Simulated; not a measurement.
**Te: response to strain**

Te is deformed so: equal xx and yy strain of -2 %. What stress and forces result, by LAPW, PAW and all-electron datasets made for the crystal?

Computed with an electronic-structure code (DFT LDA, scalar-relativistic, unless a step's input says otherwise).

## (1) The structure to begin with

Symmetry: P3_121, No. 152, trigonal system. The conventional cell has a = 4.458 Å, b = 4.458 Å, c = 5.925 Å, α = 90.00°, β = 90.00°, γ = 120.00°. Around Te (site symmetry 2) lie 2 Te at 2.79 Å.

Structure file:

```
CELL_PARAMETERS angstrom
4.45800 0.00000 0.00000
-2.22900 3.86074 0.00000
0.00000 0.00000 5.92500
ATOMIC_POSITIONS crystal
Te 0.74500 0.00000 0.33333
Te 0.00000 0.74500 0.66667
Te 0.25500 0.25500 0.00000
```

Atoms are numbered in the order of the input: Te1, Te2, Te3.

## (2) After the deformation

Space group P3_121 before, P3_121 after.

## (3) All-electron LAPW

input.yaml reads:

```yaml
crystal:
  lattice:
    - [4.3688394695, 0.0, 0.0]
    - [-2.1844197348, 3.7835259657, 0.0]
    - [0.0, 0.0, 5.925]
  atoms:
    - { symbol: Te, position: [0.745, 0.0, 0.3333333333] }
    - { symbol: Te, position: [0.0, 0.745, 0.6666666667] }
    - { symbol: Te, position: [0.255, 0.255, 0.0] }
kpoints:
  mp_grid: { grid: [9, 9, 6] }
  band_path:
    path:
      - [0.0, 0.0, 0.0]
      - [0.5, 0.0, 0.0]
      - [0.3333333333, 0.3333333333, 0.0]
      - [0.0, 0.0, 0.0]
      - [0.0, 0.0, 0.5]
      - [0.5, 0.0, 0.5]
      - [0.3333333333, 0.3333333333, 0.5]
      - [0.0, 0.0, 0.5]
      - [0.5, 0.0, 0.5]
    npoints: 5
scf:
  occupations: { method: fermi_dirac, width: 0.08 }
hamiltonian:
  xc: lda
  pseudopotentials: { kind: all_electron, lapw: { basis_error: 0.0005 } }
output:
  forces: true
  stress: true
  eigenvalues: true
```

Run with:

```
dft run input.yaml --threads 1 --pin off --max-ram 4096MiB --backend cpu --events-out ev --progress --plain --runs-dir out
```

Log (excerpt; [...] marks lines left out):

```text
LAPW: plane waves up to 8.568 Å⁻¹, error target 5.0e-4 eV per atom; small_component_spin mean_spin; Te in spheres of 1.381 Å, 24 of its electrons in bands, Dirac shells []
[...]
Pseudopotentials: kind: all_electron
Pseudopotential: Te, LAPW, valence charge 24, Koelling and Harmon's equation, gaussian nucleus
Functional definition: SPW92
[...]
Crystal: 3 atoms, lattice volume = 97.938 Å³
Basis set: ecut = 279.68878684726377 eV, 995 PW (Γ), exchange–correlation at level 2
Bands: 44, of which v1, the nominal top of the filled ones, is band 36 counted from 1 (35 counted from 0)
Symmetry: 6 space group operations
Space group: P3121 (ITA 152), of the structure as read, at distance tolerance 4.6e-5 Å
k-points: 62 of 486 (time reversal used)
[...]
SCF iter   1: F=—  HF=-554195.265821 eV  |F-HF|=—  |Δ(HF+E_count)|=         —  Δρ=1.30e-2  dr2=1.22e-1  ethr=1.70e-4  ⟨swp⟩=3.0  Hψ=17987  notcnv=0
[...]
the basis was enlarged: its passes take 526.8 KiB over the memory plan, 1 of 1 planned eigensolver slots
[...]
SCF iter   7: F=-554195.217288 eV  HF=-554195.217288 eV  |F-HF|=4.35e-8  |Δ(HF+E_count)|=   5.09e-7  Δρ=5.89e-6  dr2=4.72e-8  ethr=1.63e-9  ⟨swp⟩=2.7  Hψ=8063  notcnv=0
[...]
NSCF: frozen V_eff on 41 k-points
SCF converged after 7 iterations
Free energy (F): -554195.217288 eV
[...]
E sigma→0 (E₀):  -554195.216134 eV
Entropy (-TS):   -0.002307 eV (-0.769 meV/atom)
Fermi energy:    11.193261 eV
[...]
--- Forces (eV/Å), atoms counted from 1 ---
  atom   1  Te    -0.72079689    -0.00000000     0.00000000
  atom   2  Te     0.36039845    -0.62422842    -0.00000000
  atom   3  Te     0.36039845     0.62422842     0.00000000
[...]
--- Stress (GPa, compression-positive) ---
        1.110318      -0.000000      -0.000000
       -0.000000       1.110318      -0.000000
       -0.000000      -0.000000       2.257509
  P = ⅓ Tr σ = 1.4927 GPa (14.927 kbar)
--- Band table (eV; the first three rows and the last of 62) ---
[...]
```

It took 1.9 min on 1 thread of Arm Neoverse V2, shared host; peak memory 0.51 GiB.

Read from it: pressure 1.49 GPa; no gap; largest force 0.721 eV/Å.

## (4) Frozen-core PAW

input.yaml reads:

```yaml
crystal:
  lattice:
    - [4.3688394695, 0.0, 0.0]
    - [-2.1844197348, 3.7835259657, 0.0]
    - [0.0, 0.0, 5.925]
  atoms:
    - { symbol: Te, position: [0.745, 0.0, 0.3333333333] }
    - { symbol: Te, position: [0.0, 0.745, 0.6666666667] }
    - { symbol: Te, position: [0.255, 0.255, 0.0] }
kpoints:
  mp_grid: { grid: [9, 9, 6] }
scf:
  occupations: { method: fermi_dirac, width: 0.08 }
hamiltonian:
  xc: lda
  pseudopotentials: { kind: paw }
output:
  forces: true
  stress: true
  eigenvalues: true
  efg: { contact_densities: true }
  write_density: true
  write_potential: true
  elf: true
  volumetric_format: npy
```

Run with:

```
dft run input.yaml --threads 1 --pin off --max-ram 4096MiB --backend cpu --events-out ev --progress --plain --runs-dir out
```

Log (excerpt; [...] marks lines left out):

```text
Te: output.efg is read without spin–orbit coupling, which moves field gradients at and beside such atoms by some per cent and up to a factor of two; PAW files take it under magnetization.noncollinear and magnetization.spin_orbit
[...]
Pseudopotentials: kind: paw
Pseudopotential: Te, paw, valence charge 16, recommended cutoff 420 eV (normal)
[... 1 set-up line as earlier in the session ...]
[...]
Crystal: 3 atoms, lattice volume = 97.938 Å³
Basis set: ecut = 420 eV, 1921 PW (Γ)
Bands: 29, of which v1, the nominal top of the filled ones, is band 24 counted from 1 (23 counted from 0)
[... 2 set-up lines as earlier in the session ...]
k-points: 62 of 486 (time reversal used)
[...]
SCF iter   1: F=—  HF=-20481.482055 eV  |F-HF|=—  |Δ(HF+E_count)|=         —  Δρ=4.46e-3  dr2=7.04e-3  ethr=1.77e-3  ⟨swp⟩=7.0  Hψ=8382  notcnv=0
[...]
  atom   1  Te    -0.72146928    -0.00000000     0.00000000
  atom   2  Te     0.36073464    -0.62481072     0.00000000
  atom   3  Te     0.36073464     0.62481072     0.00000000
[...]
--- Stress (GPa, compression-positive) ---
        1.089593      -0.000000      -0.000000
       -0.000000       1.089593       0.000000
       -0.000000       0.000000       2.233620
  P = ⅓ Tr σ = 1.4709 GPa (14.709 kbar)
--- PAW observables at the nuclei: V_zz in 10²¹ V/m², potentials from the cell's mean, atoms counted from 1 ---
  atom   1  Te V_zz =   -56.460150   η = 0.4009   by run symmetry: allowed
            electrostatic potential = -8647.570140 V   contact ρ = 1463005.873059 e/Å³
  atom   2  Te V_zz =   -56.460150   η = 0.4009   by run symmetry: allowed
            electrostatic potential = -8647.570140 V   contact ρ = 1463005.873059 e/Å³
  atom   3  Te V_zz =   -56.460150   η = 0.4009   by run symmetry: allowed
            electrostatic potential = -8647.570140 V   contact ρ = 1463005.873059 e/Å³
--- Band table (eV; the first three rows and the last of 62) ---
[...]
```

Run time: 21 s. Hardware: 1 thread of Arm Neoverse V2, shared host; peak memory 0.41 GiB.

In short: pressure 1.47 GPa; no gap; largest force 0.721 eV/Å; Vzz Te1 -56.5 (η = 0.40) (10²¹ V/m²).

Density in a lattice plane of the grid's cell (edges 4.37 and 5.92 Å, at 0.000 of the third edge), which holds Te.

Ten even steps from ' ' (0.02 e/Å³) to '@' (15.50 e/Å³):
```
                                    
                                    
                                    
                                    
                                    
                                    
                                    
                                    
                                    
                                    
                        ......      
                      ..--++++--..  
                      ::**@@@@++::  
                      ::**@@%%++::  
                      ..::==--::    
                                    
                                    
                                    
                                    
                                    
```
Columns run along the first of these edges and rows up along the second, over one cell in 18 and 20 even steps from the bottom left corner. Atoms in the plane (fractional): Te at (0.74, 0.33).

ELF in the same plane.

Values, 12 rows by 8 columns:
```
0.50 0.50 0.55 0.46 0.12 0.03 0.10 0.37
0.58 0.63 0.53 0.28 0.07 0.02 0.09 0.34
0.50 0.50 0.55 0.46 0.12 0.03 0.10 0.37
0.42 0.45 0.58 0.64 0.16 0.06 0.15 0.38
0.50 0.51 0.65 0.55 0.16 0.28 0.38 0.47
0.58 0.55 0.55 0.24 0.38 0.52 0.47 0.53
0.50 0.31 0.15 0.20 0.58 0.40 0.14 0.36
0.42 0.22 0.05 0.27 0.58 0.17 0.02 0.18
0.50 0.31 0.15 0.20 0.58 0.40 0.14 0.36
0.58 0.55 0.55 0.24 0.38 0.52 0.48 0.53
0.50 0.51 0.65 0.55 0.16 0.28 0.38 0.47
0.42 0.45 0.58 0.64 0.16 0.06 0.15 0.38
```
Columns run along the first of these edges and rows up along the second, over one cell in 8 and 12 even steps from the bottom left corner. Atoms in the plane (fractional): Te at (0.74, 0.33).

Both are smooth fields of the valence electrons: close to the nuclei they are not physical.

The highest ELF values outside the cores: 0.75 beside Te, off the lines to its neighbours, 1.3 Å from Te; 0.63 on the Te–Te line, 1.4 Å from Te.

## (5) Datasets made for this crystal

input.yaml, as its differences from that of step 4:

```diff
@@ -15,3 +15,3 @@
   xc: lda
-  pseudopotentials: { kind: paw }
+  pseudopotentials: { kind: all_electron, datasets: crystal }
 output:
@@ -21,5 +21 @@
   efg: { contact_densities: true }
-  write_density: true
-  write_potential: true
-  elf: true
-  volumetric_format: npy
```

Run with:

```
dft run input.yaml --threads 1 --pin off --max-ram 4096MiB --backend cpu --events-out ev --progress --plain --runs-dir out
```

Log:

```text
hamiltonian.pseudopotentials.datasets: crystal makes datasets for this crystal and solves the spheres of its atoms anew in each pass: cutoff 140.0 eV, the density's 700.0 eV; for an error of 0.50 meV an atom under PBE, 1.5 meV for the cell; an energy difference from a run of another recipe may be off by several times the error for the cell, under r2SCAN by more, where some 0.1 meV an atom stays at smaller errors; Te in spheres of 1.376 Å, 6 of its electrons in bands, 10 on its site; only band paths and densities of states list, in semicore columns, the levels of the semicore shells that are solved separately: 4d of Te
Te: output.efg is read without spin–orbit coupling, which moves field gradients at and beside such atoms by some per cent and up to a factor of two; PAW files take it under magnetization.noncollinear and magnetization.spin_orbit
Engine: dft
[... 1 set-up line as earlier in the session ...]
Pseudopotential: Te, paw, valence charge 16, recommended cutoff 140 eV (normal), Koelling and Harmon's equation, gaussian nucleus
[... 1 set-up line as earlier in the session ...]
  exchange = slater_x
  correlation = pw_c
Crystal: 3 atoms, lattice volume = 97.938 Å³
Basis set: ecut = 140 eV, 353 PW (Γ)
Bands: 13, of which v1, the nominal top of the filled ones, is band 9 counted from 1 (8 counted from 0)
[... 2 set-up lines as earlier in the session ...]
k-points: 62 of 486 (time reversal used)
Non-local potential: Te, projectors of the file, l = 0: 1, l = 1: 1
PAW form: soft (Blöchl's): semilocal exchange-correlation on the pseudo side does not see the compensation charge
PAW one-centre angular grid: Te, 110 points (default); XC on its mesh's 1857 points in the sphere
Initial density: superposition of atomic densities (neutral atoms: chi_scale 0, normalization atom)
Initial wavefunctions: pseudopotential atomic-orbital guess
Functional: x = slater, c = lda
iter 1 solved again at ethr=1.03e-3 eV; its pass at ethr=1.00e-1 eV (dr2=1.85e-1 eV) is discarded
SCF iter   1: F=—  HF=-554195.295981 eV  |F-HF|=—  |Δ(HF+E_count)|=         —  Δρ=1.58e-2  dr2=1.83e-1  ethr=1.03e-3  ⟨swp⟩=5.5  Hψ=5762  notcnv=0
preconditioner: auto → Resta (q_TF=auto, 2.057 Å⁻¹)  ε∞=4.7  [insulator: Δε(μ)=0.595 eV  Ē_g=8.294 eV  σ=0.080 eV  W_gap=0.61  n_scr=20 (ndim 8)  ℏωp=15.9 eV  f_vac=0.000  D(μ)=0.08/eV (n_scr^D=0)  ε∞_Penn≈4.7]
SCF iter   2: F=—  HF=-554195.236250 eV  |F-HF|=—  |Δ(HF+E_count)|=   5.97e-2  Δρ=8.30e-3  dr2=5.04e-2  ethr=1.02e-3  ⟨swp⟩=2.1  Hψ=1474  notcnv=0  defer=4
iter 3 solved again at ethr=3.97e-6 eV; its pass at ethr=2.80e-4 eV (dr2=7.15e-4 eV) is discarded
SCF iter   3: F=—  HF=-554195.217795 eV  |F-HF|=—  |Δ(HF+E_count)|=   1.85e-2  Δρ=1.01e-3  dr2=7.25e-4  ethr=3.97e-6  ⟨swp⟩=3.1  Hψ=3971  notcnv=0  defer=2
SCF iter   4: F=—  HF=-554195.217715 eV  |F-HF|=—  |Δ(HF+E_count)|=   7.99e-5  Δρ=3.67e-4  dr2=1.11e-4  ethr=3.97e-6  ⟨swp⟩=2.0  Hψ=1396  notcnv=0
SCF iter   5: F=—  HF=-554195.217738 eV  |F-HF|=—  |Δ(HF+E_count)|=   2.29e-5  Δρ=1.61e-4  dr2=2.59e-5  ethr=6.19e-7  ⟨swp⟩=2.1  Hψ=1391  notcnv=0
SCF iter   6: F=—  HF=-554195.217725 eV  |F-HF|=—  |Δ(HF+E_count)|=   1.27e-5  Δρ=2.24e-5  dr2=7.22e-7  ethr=1.44e-7  ⟨swp⟩=2.0  Hψ=1384  notcnv=0
SCF iter   7: F=-554195.217726 eV  HF=-554195.217726 eV  |F-HF|=3.38e-9  |Δ(HF+E_count)|=   2.88e-7  Δρ=5.01e-6  dr2=3.12e-8  ethr=4.01e-9  ⟨swp⟩=3.2  Hψ=1758  notcnv=0
SCF 1 converged in 7 iterations: F = -554195.217718 eV  dr2 = 3.12e-8
  Residual-converged pass: ⟨swp⟩=3.9  Hψ=2022  notcnv=0  max |occ|·‖R‖ = 6.3e-6 eV (tolerance 6.5e-6 eV)  dr2=3.27e-8  dr2_onsite=1.88e-8  max |Δocc| = 3.0e-8
SCF converged after 7 iterations
Free energy (F): -554195.217718 eV
Harris-Foulkes:  -554195.217718 eV  (|F-HF|=3.38e-9)
Internal energy: -554195.215411 eV  (E = F + TS)
E sigma→0 (E₀):  -554195.216564 eV
Entropy (-TS):   -0.002307 eV (-0.769 meV/atom)
Past the cutoff: the bands carry plane waves up to 1.75 times it, of which those up to 1.5 times it add -0.000754 eV an atom, each by itself; the spheres take 0.000139 eV an atom off the energy for waves past 1.75 times it
By the cutoff:   a pressure is off by up to 0.005 GPa (1.2 times the spheres' own share and the shells' term, over an atom's volume, and 0.004 GPa: a bound that held against runs at twice the plane waves)
Past the cutoffs: a stress includes 0.0010 GPa for waves and charges beyond them, in addition to the slope of what the spheres take
In the spheres:  the bands' charges fall short by 5.8e-7 e at most (sound up to 1e-3), those of shells solved beside the bands by 2.7e-7 e (sound up to 5e-4)
Fermi energy:    11.193307 eV
--- Per-component energies (eV) ---
  The terms above E_closure are by the made datasets' own strengths, without shells solved beside the bands.
--- Forces (eV/Å), atoms counted from 1 ---
  atom   1  Te    -0.72126040    -0.00000000     0.00000000
  atom   2  Te     0.36063020    -0.62462983     0.00000000
  atom   3  Te     0.36063020     0.62462983     0.00000000
  max |Σ_I F_I| component: 1.11e-16 eV/Å
--- Stress (GPa, compression-positive) ---
        1.108854      -0.000000      -0.000000
       -0.000000       1.108854       0.000000
       -0.000000       0.000000       2.257412
  P = ⅓ Tr σ = 1.4917 GPa (14.917 kbar)
  It holds what live shells' own plane waves past their cutoff add
--- PAW observables at the nuclei: V_zz in 10²¹ V/m², potentials from the cell's mean, atoms counted from 1 ---
  atom   1  Te V_zz =   -56.579485   η = 0.3994   by run symmetry: allowed
            electrostatic potential = -8643.373815 V   contact ρ = 1462810.781715 e/Å³
  atom   2  Te V_zz =   -56.579485   η = 0.3994   by run symmetry: allowed
            electrostatic potential = -8643.373815 V   contact ρ = 1462810.781712 e/Å³
  atom   3  Te V_zz =   -56.579485   η = 0.3994   by run symmetry: allowed
            electrostatic potential = -8643.373815 V   contact ρ = 1462810.781712 e/Å³
--- Band table (eV; the first three rows and the last of 62) ---
  k-point 0: bands = ["-2.9548", "0.5487", "0.5487", "7.9617", "8.2351", "8.2351", "9.4477", "9.4477", "10.5031", "12.1951", "12.1951", "12.9751", "15.9318"]
  k-point 1: bands = ["-2.8500", "-0.4504", "1.6017", "7.6787", "8.0282", "8.5454", "9.5122", "9.5262", "10.4511", "12.0250", "12.0760", "12.7171", "15.6653"]
  k-point 2: bands = ["-2.5375", "-1.3207", "2.5389", "7.0302", "8.2065", "8.5818", "9.6506", "9.7437", "10.2928", "11.7971", "11.8755", "12.2397", "15.2196"]
  k-point 61: bands = ["-1.0931", "-1.0931", "1.1136", "5.6243", "5.9334", "5.9334", "9.8178", "11.0960", "11.1043", "11.1043", "12.7043", "12.7043", "16.9569"]
  guard bands above this table: 0 of the run's 13 bands, where the rule asks 2: the bands that hold charge and the lowest empty level above them stay in the table. A level can be missing at the table's top as with no guard band: raise scf.n_extra_bands
```

It took 12 s on 1 thread of Arm Neoverse V2, shared host; peak memory 0.52 GiB.

Result: pressure 1.49 GPa; no gap; largest force 0.721 eV/Å; Vzz Te1 -56.6 (η = 0.40) (10²¹ V/m²).

## (6) Stress and forces compared

Stress (GPa, compression positive):

```tsv
method	xx	yy	zz	yz	xz	xy
LAPW	1.11	1.11	2.26	0.00	0.00	0.00
PAW	1.09	1.09	2.23	0.00	0.00	0.00
crystal datasets	1.11	1.11	2.26	0.00	0.00	0.00
```

Forces (eV/Å):

```tsv
atom	LAPW x	LAPW y	LAPW z	PAW x	PAW y	PAW z	crystal datasets x	crystal datasets y	crystal datasets z
Te1	-0.721	0.000	0.000	-0.721	0.000	0.000	-0.721	0.000	0.000
Te2	0.360	-0.624	0.000	0.361	-0.625	0.000	0.361	-0.625	0.000
Te3	0.360	0.624	0.000	0.361	0.625	0.000	0.361	0.625	0.000
```

```
          method  pressure (GPa)  largest force (eV/Å)  Vzz Te1 (10²¹ V/m²)  SCF cycles, by the record's count
            LAPW            1.49                 0.721                    –                                  7
             PAW            1.47                 0.721               -56.46                                  6
crystal datasets            1.49                 0.721               -56.58                                  7
```

## (7) Summary of results

| quantity | value |
| --- | --- |
| pressure | LAPW 1.49, PAW 1.47, crystal datasets 1.49 GPa |
| largest shear or deviatoric stress (LAPW) | 0.76 GPa |

In words: The largest part of the stress beyond the pressure is 0.76 GPa in size, in the zz component; the atoms are carried along and not relaxed. No run of the undeformed cell stands beside it, so pressure and stress hold what the given cell had before the change, as far as its symmetry allows. PAW: stress within 0.03 GPa of LAPW, forces within 1 meV/Å. Crystal datasets: stress within 0.01 GPa of LAPW, forces within 1 meV/Å. Spin-orbit coupling is left out, though the cell holds Te; in elements this heavy it can shift bands and gaps by tenths of an eV.
